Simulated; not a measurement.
# Cs4BH: what a guessed cell relaxes into

Aim: relax a trial structure of Cs4BH and see where it ends.

Computed with an electronic-structure code (DFT PBE, scalar-relativistic, plane waves, PAW, unless a step's input says otherwise).

## (1) The structure to begin with

Symmetry: F-43m, No. 216, cubic system. The conventional cell has a = 9.648 Å, b = 9.648 Å, c = 9.648 Å, α = 90.00°, β = 90.00°, γ = 90.00°. Cs (site symmetry 3m) has 6 Cs at 3.39 to 3.43 Å and 3 H at 4.00 Å and 3 B at 4.00 Å as nearest neighbours. B (site symmetry -43m) has 12 Cs at 4.00 Å as nearest neighbours. Around H (site symmetry -43m) lie 12 Cs at 4.00 Å.

As a file:

```
CELL_PARAMETERS angstrom
0.00000 4.82414 4.82414
4.82414 0.00000 4.82414
4.82414 4.82414 0.00000
ATOMIC_POSITIONS crystal
Cs 0.62429 0.12713 0.62429
Cs 0.62429 0.62429 0.12713
Cs 0.62429 0.62429 0.62429
Cs 0.12713 0.62429 0.62429
B 0.00000 0.00000 0.00000
H 0.25000 0.25000 0.25000
```

Recipe of the guess: species swapped into a database cell of CeYFe4 (F-43m, No. 216), with H on the Ce sites, B on the Y sites and Cs on the Fe sites. The dimensions are guesses.

## (2) The guess as it stands, on a coarse mesh

Input file input.yaml:

```yaml
crystal:
  lattice:
    - [0.0, 4.8241448, 4.8241448]
    - [4.8241448, 0.0, 4.8241448]
    - [4.8241448, 4.8241448, 0.0]
  atoms:
    - { symbol: Cs, position: [0.6242907, 0.12712789, 0.6242907] }
    - { symbol: Cs, position: [0.6242907, 0.6242907, 0.12712789] }
    - { symbol: Cs, position: [0.6242907, 0.6242907, 0.6242907] }
    - { symbol: Cs, position: [0.12712789, 0.6242907, 0.6242907] }
    - { symbol: B, position: [0.0, 0.0, 0.0] }
    - { symbol: H, position: [0.25, 0.25, 0.25] }
basis:
  ecutwfc: 420
kpoints:
  mp_grid: { grid: [4, 4, 4] }
hamiltonian:
  xc: pbe
scf:
  occupations: { method: gaussian, width: 0.1 }
  lower_state_search: "off"
output:
  forces: true
  stress: true
  eigenvalues: true
```

The run is started by

```console
$ dft run input.yaml --threads 1 --pin off --max-ram 2048MiB --backend cpu --events-out ev --progress --plain --runs-dir out
```

The log of the run, shortened:

```text
Warning: RAYON_NUM_THREADS=1 ignored (pool sized by the plan → 1); use --threads N
[...]
Pseudopotentials: kind: paw
Pseudopotential: Cs, paw, valence charge 9, recommended cutoff 420 eV (normal), Cs.paw
Pseudopotential: B, paw, valence charge 3, recommended cutoff 420 eV (normal), B.paw
Pseudopotential: H, paw, valence charge 1, recommended cutoff 420 eV (normal), H.paw
Functional definition: PBE
[...]
Crystal: 6 atoms, lattice volume = 224.539 Å³
Basis set: ecut = 420 eV, 4381 PW (Γ), exchange–correlation on 96×96×96 points (8 copies of the dense FFT grid, shifted against one another)
Bands: 26, of which v1, the nominal top of the filled ones, is band 20 counted from 1 (19 counted from 0)
Symmetry: 24 space group operations
[...]
SCF converged after 8 iterations
Free energy (F): -22846.250425 eV
[...]
E sigma→0 (E₀):  -22846.218272 eV
Entropy (-TS):   -0.064305 eV (-10.717 meV/atom)
Fermi energy:    6.383726 eV
[...]
--- Forces (eV/Å), atoms counted from 1 ---
  atom   1  Cs    -0.13374559     0.13374559    -0.13374559
  atom   2  Cs    -0.13374559    -0.13374559     0.13374559
  atom   3  Cs     0.13374559     0.13374559     0.13374559
  atom   4  Cs     0.13374559    -0.13374559    -0.13374559
  atom   5  B     -0.00000000     0.00000000     0.00000000
  atom   6  H     -0.00000000     0.00000000     0.00000000
[...]
--- Stress (GPa, compression-positive) ---
        2.787127      -0.000000      -0.000000
       -0.000000       2.787127       0.000000
       -0.000000       0.000000       2.787127
  P = ⅓ Tr σ = 2.7871 GPa (27.871 kbar)
--- Band table (eV; the first three rows and the last of 8) ---
[... band rows left out ...]
[...]
```

Wall time 4.7 s (1 thread of Arm Neoverse V1, shared host); peak memory 0.38 GiB.

From the probe: pressure 2.8 GPa, largest force 0.23 eV/Å, gap on this mesh none (metal). The coarse relaxation is skipped.

[end of part 1 of 3]
